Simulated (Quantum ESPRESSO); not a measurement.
CoIr in Quantum ESPRESSO: the effect of Hubbard term

The system is CoIr.

```xyz
2
Lattice="1.3242 0.7645 4.1648 -1.3242 0.7645 4.1648 0.0000 -1.5291 4.1648" Properties=species:S:1:pos:R:3 pbc="T T T"
Ir    0.0000    0.0000    6.2472
Co    0.0000    0.0000    0.0000
```

The cell comes from a database or a generator and needn't be the stable form of this composition.

Alike in all runs:

| Item | Value |
| --- | --- |
| Program | Quantum ESPRESSO 7.5 |
| Task | projected density of states |
| Functional | PBEsol |
| Potentials or basis | GBRV 1.5 PBEsol |
| Cutoff | 762 eV |
| Density cutoff | 6095 eV |
| k mesh | 7 × 7 × 7 |
| Occupations | fermi-dirac, width 0.05 eV |
| Spin | collinear spin, ferromagnetic start |
| Starting moments | [0.6, 2.0] μB |
| Hubbard projectors | ortho-atomic |
| Mixing beta | 0.3 |
| Most SCF iterations | 120 |
| SCF threshold | 4e-10 Ry |
| Dos occupations | tetrahedra_opt |

Question: One run gave: pressure 3.3 GPa; moment 2.66 μB. Which Hubbard term did it use?
A. Co d U = 4 eV, Ir d U = 4 eV
B. Co d U = 8 eV, Ir d U = 8 eV
C. Co d U = 2 eV, Ir d U = 2 eV
D. none
E. Co d U = 1 eV, Ir d U = 1 eV

Answer: C.

```tsv
Hubbard term	pressure (GPa)	moment (μB)
none	-5.1	1.68
Co d U = 1 eV, Ir d U = 1 eV	-2.0	2.08
Co d U = 2 eV, Ir d U = 2 eV	3.3	2.66
Co d U = 4 eV, Ir d U = 4 eV	4.6	2.69
Co d U = 8 eV, Ir d U = 8 eV	8.1	2.83
```

Caveats: all runs use coarse meshes; the U is typed as a test and isn't derived for this compound (some runs).

Run times: 5 timed runs behind this (inputs of 2 atoms) needed 3.1 to 6.2 min of wall time each (median 3.7 min), on 2 MPI ranks of Arm Neoverse V1. The hosts were shared with other jobs, which can slow a run.
